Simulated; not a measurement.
# Cs2CdCl3: a trial structure relaxed, part 2 of 4

The task: take a trial cell of Cs2CdCl3 to zero force and stress.

DFT PBE, scalar-relativistic, plane waves, PAW. The steps go on from the part before.

### Step 3. Coarse relaxation

Contents of input.yaml:

```yaml
crystal:
  lattice:
    - [7.4716265, 0.0, 0.0]
    - [-3.73581325, 6.47061836, 0.0]
    - [0.0, 0.0, 4.37729068]
  atoms:
    - { symbol: Cs, position: [0.66666667, 0.33333333, 0.5] }
    - { symbol: Cs, position: [0.33333333, 0.66666667, 0.5] }
    - { symbol: Cd, position: [0.0, 0.0, 0.5] }
    - { symbol: Cl, position: [0.0, 0.5, 0.0] }
    - { symbol: Cl, position: [0.5, 0.5, 0.0] }
    - { symbol: Cl, position: [0.5, 0.0, 0.0] }
basis:
  ecutwfc: 420
kpoints:
  mp_grid: { grid: [3, 3, 4] }
hamiltonian:
  xc: pbe
scf:
  occupations: { method: gaussian, width: 0.1 }
  lower_state_search: "off"
output:
  forces: true
  stress: true
  eigenvalues: true
relax:
  adjacent_minimum: "off"
  f_tol: 0.04
  max_steps: 70
  cell: { stress_tol: 0.4 }
```

On the command line:

```sh
> dft run input.yaml --threads 1 --pin off --max-ram 2560MiB --backend cpu --events-out ev --progress --plain --runs-dir out
```

What it wrote:

```text
Warning: RAYON_NUM_THREADS=1 ignored (pool sized by the plan → 1); use --threads N
Engine: dft, x86_64-unknown-linux-gnu
Pseudopotentials: kind: paw
Pseudopotential: Cs, paw, valence charge 9, recommended cutoff 420 eV (normal), Cs.paw
Pseudopotential: Cd, paw, valence charge 20, recommended cutoff 420 eV (normal), Cd.paw
Pseudopotential: Cl, paw, valence charge 7, recommended cutoff 420 eV (normal), Cl.paw
Functional definition: PBE
  parameter kappa = 0.804
  parameter beta = 0.06672455060314922
  exchange = pbe_x(kappa = kappa, mu = beta*pi^2/3)
  correlation = pbe_c(beta = beta)
Crystal: 6 atoms, lattice volume = 211.625 Å³
Basis set: ecut = 420 eV, 4155 PW (Γ), exchange–correlation on 100×100×60 points (8 copies of the dense FFT grid, shifted against one another)
Bands: 36, of which v1, the nominal top of the filled ones, is band 30 counted from 1 (29 counted from 0)
Symmetry: 24 space group operations
Space group: P6/mmm (ITA 191), of the structure as read, at distance tolerance 6.0e-5 Å
k-points: 9 of 36
Non-local potential: Cs, projectors of the file, l = 0: 3, l = 1: 2, l = 2: 2, l = 3: 2
Non-local potential: Cd, projectors of the file, l = 0: 3, l = 1: 2, l = 2: 2, l = 3: 1
Non-local potential: Cl, projectors of the file, l = 0: 2, l = 1: 2, l = 2: 2
PAW form: soft (Blöchl's): semilocal exchange-correlation on the pseudo side does not see the compensation charge
PAW one-centre angular grid: Cs, 194 points (default); XC on 64 Gauss nodes
PAW one-centre angular grid: Cd, 590 points (default); XC on 64 Gauss nodes
PAW one-centre angular grid: Cl, 110 points (default); XC on 64 Gauss nodes
Initial density: superposition of atomic densities (neutral atoms: chi_scale 0, normalization atom), corrected by the library's trained network
Initial wavefunctions: pseudopotential atomic-orbital guess
Functional: x = pbe(κ = 0.804, μ = 0.2195149727645171), c = pbe(β = 0.06672455060314922)
SCF iter   1: F=—  HF=-22839.661143 eV  |F-HF|=—  |Δ(HF+E_count)|=         —  Δρ=9.08e-3  dr2=6.24e-1  ethr=1.77e-3  ⟨swp⟩=8.8  Hψ=1485  notcnv=0
preconditioner: auto → LDOS  [metal: Δε(μ)=0.053 eV  Ē_g=11.669 eV  σ=0.100 eV  W_gap=0.29  n_scr=32 (ndim 8)  ℏωp=18.2 eV  f_vac=0.075  D(μ)=10.85/eV (n_scr^D=112)  β→1.0]
SCF iter   2: F=—  HF=-22839.649582 eV  |F-HF|=—  |Δ(HF+E_count)|=   1.16e-2  Δρ=7.93e-3  dr2=5.47e-1  ethr=1.06e-3  ⟨swp⟩=2.8  Hψ=453  notcnv=0  defer=9
SCF iter   3: F=—  HF=-22839.602923 eV  |F-HF|=—  |Δ(HF+E_count)|=   4.67e-2  Δρ=6.34e-4  dr2=1.84e-3  ethr=9.27e-4  ⟨swp⟩=2.1  Hψ=344  notcnv=0  defer=10
SCF iter   4: F=—  HF=-22839.603232 eV  |F-HF|=—  |Δ(HF+E_count)|=   3.09e-4  Δρ=4.82e-4  dr2=1.19e-3  ethr=3.12e-6  ⟨swp⟩=2.2  Hψ=639  notcnv=0  defer=1
SCF iter   5: F=—  HF=-22839.603125 eV  |F-HF|=—  |Δ(HF+E_count)|=   1.07e-4  Δρ=1.88e-4  dr2=2.89e-4  ethr=2.02e-6  ⟨swp⟩=2.0  Hψ=357  notcnv=0  defer=1
SCF iter   6: F=—  HF=-22839.603114 eV  |F-HF|=—  |Δ(HF+E_count)|=   1.10e-5  Δρ=8.86e-5  dr2=3.71e-5  ethr=4.90e-7  ⟨swp⟩=1.2  Hψ=314  notcnv=0  defer=1
SCF iter   7: F=—  HF=-22839.603048 eV  |F-HF|=—  |Δ(HF+E_count)|=   6.55e-5  Δρ=9.94e-6  dr2=1.96e-7  ethr=6.29e-8  ⟨swp⟩=2.0  Hψ=468  notcnv=0  defer=1
SCF iter   8: F=-22839.603049 eV  HF=-22839.603049 eV  |F-HF|=7.27e-9  |Δ(HF+E_count)|=   2.02e-7  Δρ=3.62e-6  dr2=2.41e-8  ethr=1.69e-10  ⟨swp⟩=10.6  Hψ=1522  notcnv=0
SCF 1 converged in 8 iterations: F = -22839.603049 eV  dr2 = 2.41e-8
relax step   1: F+E_penalty+E_count = -22839.60304860 eV  Δ(F+E_penalty+E_count) = +0.000e0 eV  max|allowed force component| = 1.012e-18 eV/Å  Δτ_max = 0.0000 Å  P = +5.925 GPa  Ω = 211.625 Å³  (8 SCF iters, dr2 threshold 1.00e-7 eV, accepted)
Crystal: 6 atoms, lattice volume = 238.162 Å³
Basis set: ecut = 420 eV, 4617 PW (Γ), exchange–correlation on 100×100×60 points (8 copies of the dense FFT grid, shifted against one another)
Initial density: handed on by an earlier stage of this run
Initial wavefunctions: those handed on with the density
iter 1 solved again at ethr=5.47e-5 eV; its pass at ethr=3.10e-3 eV (dr2=3.23e-2 eV) is discarded
SCF iter   1: F=—  HF=-22840.337151 eV  |F-HF|=—  |Δ(HF+E_count)|=         —  Δρ=2.57e-3  dr2=3.21e-2  ethr=5.47e-5  ⟨swp⟩=1.1  Hψ=1891  notcnv=0
preconditioner: auto → LDOS  [metal: Δε(μ)=0.013 eV  Ē_g=11.550 eV  σ=0.100 eV  W_gap=0.07  n_scr=44 (ndim 8)  ℏωp=17.2 eV  f_vac=0.147  D(μ)=15.09/eV (n_scr^D=166)  β→1.0]
SCF iter   2: F=—  HF=-22840.334350 eV  |F-HF|=—  |Δ(HF+E_count)|=   2.80e-3  Δρ=2.24e-3  dr2=1.87e-2  ethr=5.44e-5  ⟨swp⟩=2.0  Hψ=592  notcnv=0
SCF iter   3: F=—  HF=-22840.332494 eV  |F-HF|=—  |Δ(HF+E_count)|=   1.86e-3  Δρ=8.54e-4  dr2=2.03e-3  ethr=3.16e-5  ⟨swp⟩=2.0  Hψ=613  notcnv=0
SCF iter   4: F=—  HF=-22840.332075 eV  |F-HF|=—  |Δ(HF+E_count)|=   4.19e-4  Δρ=2.50e-4  dr2=3.98e-4  ethr=3.44e-6  ⟨swp⟩=2.0  Hψ=554  notcnv=0
SCF iter   5: F=—  HF=-22840.331957 eV  |F-HF|=—  |Δ(HF+E_count)|=   1.18e-4  Δρ=1.06e-4  dr2=6.75e-5  ethr=6.74e-7  ⟨swp⟩=2.7  Hψ=508  notcnv=0
SCF iter   6: F=—  HF=-22840.331942 eV  |F-HF|=—  |Δ(HF+E_count)|=   1.52e-5  Δρ=7.78e-5  dr2=3.71e-5  ethr=1.14e-7  ⟨swp⟩=2.6  Hψ=519  notcnv=0
SCF iter   7: F=-22840.331935 eV  HF=-22840.331936 eV  |F-HF|=3.95e-7  |Δ(HF+E_count)|=   6.04e-6  Δρ=1.42e-5  dr2=5.79e-7  ethr=1.02e-9  ⟨swp⟩=7.9  Hψ=1704  notcnv=0
SCF 2 converged in 7 iterations: F = -22840.331935 eV  dr2 = 5.79e-7
relax step   2: F+E_penalty+E_count = -22840.33193546 eV  Δ(F+E_penalty+E_count) = -7.289e-1 eV  max|allowed force component| = 3.903e-18 eV/Å  Δτ_max = 0.0000 Å  P = +3.034 GPa  Ω = 238.162 Å³  energy of the carried Pulay correction = -1.150e-3 eV  (7 SCF iters, dr2 threshold 6.00e-7 eV, accepted)
Crystal: 6 atoms, lattice volume = 270.583 Å³
Basis set: ecut = 420 eV, 5291 PW (Γ), exchange–correlation on 100×100×60 points (8 copies of the dense FFT grid, shifted against one another)
iter 1 solved again at ethr=1.21e-4 eV; its pass at ethr=3.10e-3 eV (dr2=7.14e-2 eV) is discarded
SCF iter   1: F=—  HF=-22840.736273 eV  |F-HF|=—  |Δ(HF+E_count)|=         —  Δρ=2.66e-3  dr2=6.96e-2  ethr=1.21e-4  ⟨swp⟩=1.8  Hψ=1880  notcnv=0
preconditioner: auto → LDOS  [metal: Δε(μ)=0.035 eV  Ē_g=10.300 eV  σ=0.100 eV  W_gap=0.20  n_scr=44 (ndim 8)  ℏωp=15.5 eV  f_vac=0.207  D(μ)=17.13/eV (n_scr^D=178)  β→1.0]
SCF iter   2: F=—  HF=-22840.727138 eV  |F-HF|=—  |Δ(HF+E_count)|=   9.13e-3  Δρ=2.86e-3  dr2=6.26e-2  ethr=1.18e-4  ⟨swp⟩=2.0  Hψ=523  notcnv=0
SCF iter   3: F=—  HF=-22840.721525 eV  |F-HF|=—  |Δ(HF+E_count)|=   5.61e-3  Δρ=1.44e-3  dr2=8.26e-3  ethr=1.06e-4  ⟨swp⟩=2.1  Hψ=521  notcnv=0
SCF iter   4: F=—  HF=-22840.719992 eV  |F-HF|=—  |Δ(HF+E_count)|=   1.53e-3  Δρ=8.10e-4  dr2=3.28e-3  ethr=1.40e-5  ⟨swp⟩=2.0  Hψ=481  notcnv=0
SCF iter   5: F=—  HF=-22840.719604 eV  |F-HF|=—  |Δ(HF+E_count)|=   3.89e-4  Δρ=2.75e-4  dr2=2.41e-4  ethr=5.56e-6  ⟨swp⟩=1.0  Hψ=311  notcnv=0
SCF iter   6: F=—  HF=-22840.719561 eV  |F-HF|=—  |Δ(HF+E_count)|=   4.31e-5  Δρ=5.58e-5  dr2=1.83e-5  ethr=4.09e-7  ⟨swp⟩=2.1  Hψ=431  notcnv=0
SCF iter   7: F=—  HF=-22840.719566 eV  |F-HF|=—  |Δ(HF+E_count)|=   5.21e-6  Δρ=1.08e-5  dr2=6.25e-7  ethr=3.10e-8  ⟨swp⟩=2.0  Hψ=512  notcnv=0
SCF iter   8: F=-22840.719566 eV  HF=-22840.719566 eV  |F-HF|=8.00e-11  |Δ(HF+E_count)|=   2.29e-7  Δρ=2.23e-6  dr2=2.57e-8  ethr=1.02e-9  ⟨swp⟩=9.6  Hψ=1465  notcnv=0
SCF 3 converged in 8 iterations: F = -22840.719566 eV  dr2 = 2.57e-8
relax step   3: F+E_penalty+E_count = -22840.71956595 eV  Δ(F+E_penalty+E_count) = -3.876e-1 eV  max|allowed force component| = 2.891e-19 eV/Å  Δτ_max = 0.0000 Å  P = +0.986 GPa  Ω = 270.583 Å³  energy of the carried Pulay correction = -2.382e-3 eV  (8 SCF iters, dr2 threshold 6.00e-7 eV, accepted)
Crystal: 6 atoms, lattice volume = 291.230 Å³
Basis set: ecut = 420 eV, 5613 PW (Γ), exchange–correlation on 100×100×60 points (8 copies of the dense FFT grid, shifted against one another)
iter 1 solved again at ethr=2.83e-4 eV; its pass at ethr=3.10e-3 eV (dr2=1.67e-1 eV) is discarded
SCF iter   1: F=—  HF=-22840.841932 eV  |F-HF|=—  |Δ(HF+E_count)|=         —  Δρ=4.36e-3  dr2=1.70e-1  ethr=2.83e-4  ⟨swp⟩=1.0  Hψ=1796  notcnv=0
preconditioner: auto → LDOS  [metal: Δε(μ)=0.041 eV  Ē_g=10.323 eV  σ=0.100 eV  W_gap=0.22  n_scr=44 (ndim 8)  ℏωp=14.9 eV  f_vac=0.235  D(μ)=14.94/eV (n_scr^D=142)  β→1.0]
SCF iter   2: F=—  HF=-22840.827711 eV  |F-HF|=—  |Δ(HF+E_count)|=   1.42e-2  Δρ=1.93e-3  dr2=9.79e-3  ethr=2.83e-4  ⟨swp⟩=1.0  Hψ=324  notcnv=0
SCF iter   3: F=—  HF=-22840.827938 eV  |F-HF|=—  |Δ(HF+E_count)|=   2.28e-4  Δρ=1.78e-3  dr2=1.17e-2  ethr=1.66e-5  ⟨swp⟩=2.0  Hψ=588  notcnv=0
SCF iter   4: F=—  HF=-22840.826205 eV  |F-HF|=—  |Δ(HF+E_count)|=   1.73e-3  Δρ=3.96e-4  dr2=4.20e-4  ethr=1.66e-5  ⟨swp⟩=2.0  Hψ=552  notcnv=0  defer=2
SCF iter   5: F=—  HF=-22840.826158 eV  |F-HF|=—  |Δ(HF+E_count)|=   4.69e-5  Δρ=5.22e-5  dr2=1.90e-5  ethr=7.12e-7  ⟨swp⟩=2.0  Hψ=507  notcnv=0  defer=2
SCF iter   6: F=—  HF=-22840.826163 eV  |F-HF|=—  |Δ(HF+E_count)|=   4.92e-6  Δρ=1.92e-5  dr2=4.37e-6  ethr=3.23e-8  ⟨swp⟩=2.1  Hψ=464  notcnv=0  defer=2
SCF iter   7: F=—  HF=-22840.826163 eV  |F-HF|=—  |Δ(HF+E_count)|=   2.43e-7  Δρ=1.17e-5  dr2=7.49e-7  ethr=7.41e-9  ⟨swp⟩=1.7  Hψ=381  notcnv=0  defer=2
SCF iter   8: F=-22840.826163 eV  HF=-22840.826163 eV  |F-HF|=7.75e-8  |Δ(HF+E_count)|=   1.60e-8  Δρ=4.96e-6  dr2=9.21e-8  ethr=1.02e-9  ⟨swp⟩=9.1  Hψ=1306  notcnv=0
SCF 4 converged in 8 iterations: F = -22840.826163 eV  dr2 = 9.21e-8
relax step   4: F+E_penalty+E_count = -22840.82616278 eV  Δ(F+E_penalty+E_count) = -1.066e-1 eV  max|allowed force component| = 1.144e-18 eV/Å  Δτ_max = 0.0000 Å  P = +0.319 GPa  Ω = 291.230 Å³  energy of the carried Pulay correction = -3.067e-3 eV  (8 SCF iters, dr2 threshold 6.00e-7 eV, accepted)
Crystal: 6 atoms, lattice volume = 307.013 Å³
Basis set: ecut = 420 eV, 6105 PW (Γ), exchange–correlation on 100×100×60 points (8 copies of the dense FFT grid, shifted against one another)
iter 1 solved again at ethr=1.03e-4 eV; its pass at ethr=3.10e-3 eV (dr2=6.07e-2 eV) is discarded
SCF iter   1: F=—  HF=-22840.858136 eV  |F-HF|=—  |Δ(HF+E_count)|=         —  Δρ=3.18e-3  dr2=6.06e-2  ethr=1.03e-4  ⟨swp⟩=1.8  Hψ=1863  notcnv=0
preconditioner: auto → LDOS  [metal: Δε(μ)=0.030 eV  Ē_g=10.222 eV  σ=0.100 eV  W_gap=0.17  n_scr=44 (ndim 8)  ℏωp=14.5 eV  f_vac=0.255  D(μ)=16.20/eV (n_scr^D=154)  β→1.0]
SCF iter   2: F=—  HF=-22840.852914 eV  |F-HF|=—  |Δ(HF+E_count)|=   5.22e-3  Δρ=2.19e-3  dr2=1.01e-2  ethr=1.03e-4  ⟨swp⟩=2.9  Hψ=601  notcnv=0
SCF iter   3: F=—  HF=-22840.850695 eV  |F-HF|=—  |Δ(HF+E_count)|=   2.22e-3  Δρ=7.85e-4  dr2=3.16e-3  ethr=1.72e-5  ⟨swp⟩=2.0  Hψ=584  notcnv=0
SCF iter   4: F=—  HF=-22840.850222 eV  |F-HF|=—  |Δ(HF+E_count)|=   4.73e-4  Δρ=3.73e-4  dr2=4.06e-4  ethr=5.35e-6  ⟨swp⟩=2.0  Hψ=522  notcnv=0
SCF iter   5: F=—  HF=-22840.850170 eV  |F-HF|=—  |Δ(HF+E_count)|=   5.25e-5  Δρ=9.29e-5  dr2=4.99e-5  ethr=6.88e-7  ⟨swp⟩=2.1  Hψ=487  notcnv=0
SCF iter   6: F=—  HF=-22840.850157 eV  |F-HF|=—  |Δ(HF+E_count)|=   1.23e-5  Δρ=4.06e-5  dr2=8.47e-6  ethr=8.46e-8  ⟨swp⟩=2.0  Hψ=457  notcnv=0
SCF iter   7: F=—  HF=-22840.850156 eV  |F-HF|=—  |Δ(HF+E_count)|=   1.06e-6  Δρ=1.33e-5  dr2=6.10e-7  ethr=1.44e-8  ⟨swp⟩=2.2  Hψ=457  notcnv=0
SCF iter   8: F=-22840.850156 eV  HF=-22840.850156 eV  |F-HF|=1.57e-8  |Δ(HF+E_count)|=   4.48e-8  Δρ=2.99e-6  dr2=4.07e-8  ethr=8.28e-10  ⟨swp⟩=9.4  Hψ=1492  notcnv=0
SCF 5 converged in 8 iterations: F = -22840.850156 eV  dr2 = 4.07e-8
relax step   5: F+E_penalty+E_count = -22840.85015627 eV  Δ(F+E_penalty+E_count) = -2.399e-2 eV  max|allowed force component| = 4.216e-19 eV/Å  Δτ_max = 0.0000 Å  P = -0.161 GPa  Ω = 307.013 Å³  energy of the carried Pulay correction = -3.549e-3 eV  (8 SCF iters, dr2 threshold 4.89e-7 eV, accepted)
Basis set: ecut = 420 eV, 6105 PW (Γ), exchange–correlation on 120×120×64 points (8 copies of the dense FFT grid, shifted against one another)
Initial wavefunctions: pseudopotential atomic-orbital guess (no wavefunctions were taken with the density)
iter 1 solved again at ethr=9.28e-7 eV; its pass at ethr=3.10e-3 eV (dr2=5.47e-4 eV) is discarded
SCF iter   1: F=—  HF=-22840.895288 eV  |F-HF|=—  |Δ(HF+E_count)|=         —  Δρ=7.49e-4  dr2=3.93e-4  ethr=9.28e-7  ⟨swp⟩=3.0  Hψ=2316  notcnv=0
preconditioner: auto → LDOS  [metal: Δε(μ)=0.030 eV  Ē_g=10.284 eV  σ=0.100 eV  W_gap=0.17  n_scr=44 (ndim 8)  ℏωp=14.5 eV  f_vac=0.250  D(μ)=17.68/eV (n_scr^D=178)  β→1.0]
SCF iter   2: F=—  HF=-22840.897687 eV  |F-HF|=—  |Δ(HF+E_count)|=   2.40e-3  Δρ=5.45e-4  dr2=6.31e-4  ethr=6.66e-7  ⟨swp⟩=2.0  Hψ=592  notcnv=0
SCF iter   3: F=—  HF=-22840.897441 eV  |F-HF|=—  |Δ(HF+E_count)|=   2.45e-4  Δρ=1.27e-4  dr2=9.61e-5  ethr=6.66e-7  ⟨swp⟩=2.0  Hψ=580  notcnv=0
SCF iter   4: F=—  HF=-22840.897474 eV  |F-HF|=—  |Δ(HF+E_count)|=   3.31e-5  Δρ=6.02e-5  dr2=3.09e-5  ethr=1.63e-7  ⟨swp⟩=1.0  Hψ=324  notcnv=0
SCF iter   5: F=—  HF=-22840.897474 eV  |F-HF|=—  |Δ(HF+E_count)|=   1.41e-8  Δρ=1.91e-5  dr2=2.61e-6  ethr=5.24e-8  ⟨swp⟩=2.0  Hψ=369  notcnv=0
SCF iter   6: F=—  HF=-22840.897614 eV  |F-HF|=—  |Δ(HF+E_count)|=   1.40e-4  Δρ=3.20e-6  dr2=6.27e-8  ethr=4.43e-9  ⟨swp⟩=1.0  Hψ=324  notcnv=0
SCF iter   7: F=-22840.897614 eV  HF=-22840.897614 eV  |F-HF|=4.15e-10  |Δ(HF+E_count)|=   3.22e-8  Δρ=9.63e-7  dr2=3.27e-9  ethr=6.51e-12  ⟨swp⟩=4.7  Hψ=1463  notcnv=0
SCF 6 converged in 7 iterations: F = -22840.897614 eV  dr2 = 3.27e-9
relax step   6: F+E_penalty+E_count = -22840.89761386 eV  Δ(F+E_penalty+E_count) = -4.746e-2 eV  max|allowed force component| = 2.831e-19 eV/Å  Δτ_max = 0.0000 Å  P = +0.136 GPa  Ω = 307.013 Å³  stress off target by 2.53e-1 GPa  SCF on the basis re-selected at this cell (its energy is not comparable with the rows above)  (7 SCF iters)
basis re-selected at this cell: Δ(F+E_penalty+E_count) = -4.746e-2 eV, ΔP = +0.298 GPa vs the last step (what re-selecting the basis moved, of the pressure what is left beyond the Pulay correction that the steps carried, after the strain that the cell walked since its last selection, with what the two solves' SCF thresholds leave and, on support functions, any second-order correction that the steps lacked; it is no measure of the basis error at this ecutwfc). The dense FFT grid was sized anew with the basis: this SCF ran on 60×60×32 points, the steps before it on 50×50×30, so part of this shift can come from that change (see relax.cell in the input reference). This SCF's stress stands 2.53e-1 GPa from its target on what of the cell is left free (relax.cell.stress_tol is 4.00e-1 GPa) and its largest allowed force component is 2.83e-19 eV/Å (relax.f_tol is 4.00e-2 eV/Å): within both
SCF converged after 7 iterations
Free energy (F): -22840.897614 eV
Harris-Foulkes:  -22840.897614 eV  (|F-HF|=4.15e-10)
Internal energy: -22840.809089 eV  (E = F + TS)
E sigma→0 (E₀):  -22840.853352 eV
Entropy (-TS):   -0.088525 eV (-14.754 meV/atom)
Fermi energy:    -0.162346 eV
--- Per-component energies (eV) ---
  E_band       = -873.862287
  E_kinetic    = 1272.603559
  E_local      = -6403.379535  (includes V_loc(G=0)·N_el)
  E_nonlocal   = 178.461597
  E_hartree    = 2745.069841
  E_xc         = -844.977353
  E_vxc        = -837.660254  (∫ρ·V_xc dr)
  E_paw        = -16195.158625  (= ΣΔE_a)
  E_vpaw       = -574.023380  (= ΣTr[D̂ρ^β])
  E_aug_tail   = 0.000283  (compensation charges beyond the density's cutoff)
  E_ewald      = -3593.428855
  E_smearing   = -0.088525  (= −TS)
  E_closure    = 0.000000  (closes the sum)
  Σ components = -22840.897614   (vs F -22840.897614, Δ=0.00e0)
--- Forces (eV/Å), atoms counted from 1 ---
  atom   1  Cs    -0.00000000     0.00000000     0.00000000
  atom   2  Cs    -0.00000000    -0.00000000     0.00000000
  atom   3  Cd     0.00000000    -0.00000000     0.00000000
  atom   4  Cl     0.00000000     0.00000000     0.00000000
  atom   5  Cl     0.00000000     0.00000000     0.00000000
  atom   6  Cl    -0.00000000     0.00000000     0.00000000
  max |Σ_I F_I| component: 2.17e-19 eV/Å
--- Stress (GPa, compression-positive) ---
        0.252929       0.000000       0.000000
        0.000000       0.252929       0.000000
        0.000000       0.000000      -0.096751
  P = ⅓ Tr σ = 0.1364 GPa (1.364 kbar)
--- Band table (eV; the first three rows and the last of 9) ---
  k-point 0: bands = ["-101.1719", "-62.2375", "-62.2375", "-62.2346", "-18.9271", "-18.9077", "-12.2550", "-12.2550", "-12.2420", "-7.0439", "-7.0266", "-7.0266", "-7.0154", "-7.0154", "-5.8387", "-5.8387", "-5.7400", "-5.7400", "-5.6825", "-5.5739", "-1.0630", "-0.8005", "-0.5942", "-0.5942", "-0.5309", "-0.5309", "-0.2371", "-0.1962", "-0.1962", "-0.1787", "4.3668", "4.3668", "5.7412", "6.2508", "6.4986", "7.3561"]
  k-point 1: bands = ["-101.1719", "-62.2375", "-62.2375", "-62.2346", "-18.9140", "-18.8982", "-12.2773", "-12.2322", "-12.2322", "-7.0266", "-7.0262", "-7.0262", "-7.0207", "-7.0207", "-5.8409", "-5.8409", "-5.8385", "-5.7872", "-5.7872", "-5.6826", "-0.7237", "-0.6423", "-0.6368", "-0.6368", "-0.4768", "-0.4768", "-0.3468", "-0.2930", "-0.2930", "-0.2125", "4.4729", "4.4729", "4.5885", "6.4432", "7.2910", "7.5589"]
  k-point 2: bands = ["-101.1719", "-62.2375", "-62.2375", "-62.2346", "-18.9007", "-18.8887", "-12.3129", "-12.2091", "-12.2091", "-7.0260", "-7.0260", "-7.0258", "-7.0258", "-7.0094", "-6.0692", "-5.9398", "-5.9398", "-5.7334", "-5.7334", "-5.6780", "-0.9423", "-0.7545", "-0.7545", "-0.4208", "-0.4208", "-0.3067", "-0.3067", "-0.2503", "-0.1875", "-0.0890", "3.4124", "4.5799", "4.5799", "7.3484", "7.3484", "7.3503"]
  k-point 8: bands = ["-101.1719", "-62.2375", "-62.2375", "-62.2346", "-18.8947", "-18.8947", "-12.2619", "-12.2619", "-12.2092", "-7.0259", "-7.0259", "-7.0253", "-7.0253", "-7.0096", "-5.9544", "-5.8777", "-5.8777", "-5.8403", "-5.8403", "-5.7189", "-0.6448", "-0.6448", "-0.5557", "-0.5487", "-0.4927", "-0.4927", "-0.4321", "-0.2630", "-0.2630", "-0.1810", "3.5785", "4.7555", "4.7555", "7.0908", "7.2793", "7.2793"]
--- Relaxed structure (5 steps of the walk, 5 accepted, 1 SCFs on fresh bases) ---
  F+E_penalty+E_count = -22840.89761386 eV   max|allowed force component| = 2.831e-19 eV/Å   (the final SCF, on the basis selected at the relaxed cell)
  cell:  # Å, volume = 307.0130 Å³
    - [8.713115458436429, 1.9398858973924434e-33, 0.0]
    - [-4.356557729218214, 7.545779333112842, 0.0]
    - [0.0, 0.0, 4.669594708626201]
  atoms:
    - { symbol: Cs, position: [0.6666666666666669, 0.3333333333333334, 0.5] }
    - { symbol: Cs, position: [0.3333333333333334, 0.6666666666666669, 0.5] }
    - { symbol: Cd, position: [1.044194248308737e-36, 4.934545580022644e-35, 0.5] }
    - { symbol: Cl, position: [-5.551115123125783e-17, 0.5, 0.0] }
    - { symbol: Cl, position: [0.5, 0.5, 0.0] }
    - { symbol: Cl, position: [0.5000000000000001, -1.538884497300209e-34, 0.0] }
```

It took 36 s on 1 thread of Intel Xeon at 2.80GHz (Skylake/Cascade Lake), shared host; peak memory 0.58 GiB.

The steps of the relaxation:

| step | E - E(step 1) (eV/cell) | largest force component (eV/Å) | pressure (GPa) | volume (Å³) |
| --- | --- | --- | --- | --- |
| 1 | 0.0000 | 0.0000 | 5.92 | 211.62 |
| 2 | -0.7289 | 0.0000 | 3.03 | 238.16 |
| 3 | -1.1165 | 0.0000 | 0.99 | 270.58 |
| 4 | -1.2231 | 0.0000 | 0.32 | 291.23 |
| 5 | -1.2471 | 0.0000 | -0.16 | 307.01 |
| 6 | -1.2946 | 0.0000 | 0.14 | 307.01 |

Step 1 is the start. Step 6 repeats the geometry before it on a plane-wave basis chosen anew for that cell, so its energy need not be comparable with the rows above.

|  | before | after | change |
| --- | --- | --- | --- |
| a (Å) | 7.472 | 8.713 | +16.6 % |
| b (Å) | 7.472 | 8.713 | +16.6 % |
| c (Å) | 4.377 | 4.670 | +6.7 % |
| volume (Å³/atom) | 35.27 | 51.17 | +45.1 % |
| shortest distance (Å) | 3.073 | 3.432 | +11.7 % |
| space group (0.01 Å) | P6/mmm | P6/mmm | same |

The run keeps the 24 symmetry operations of the start, so it could not have lowered the symmetry.

(Continued in part 3 of 4.)
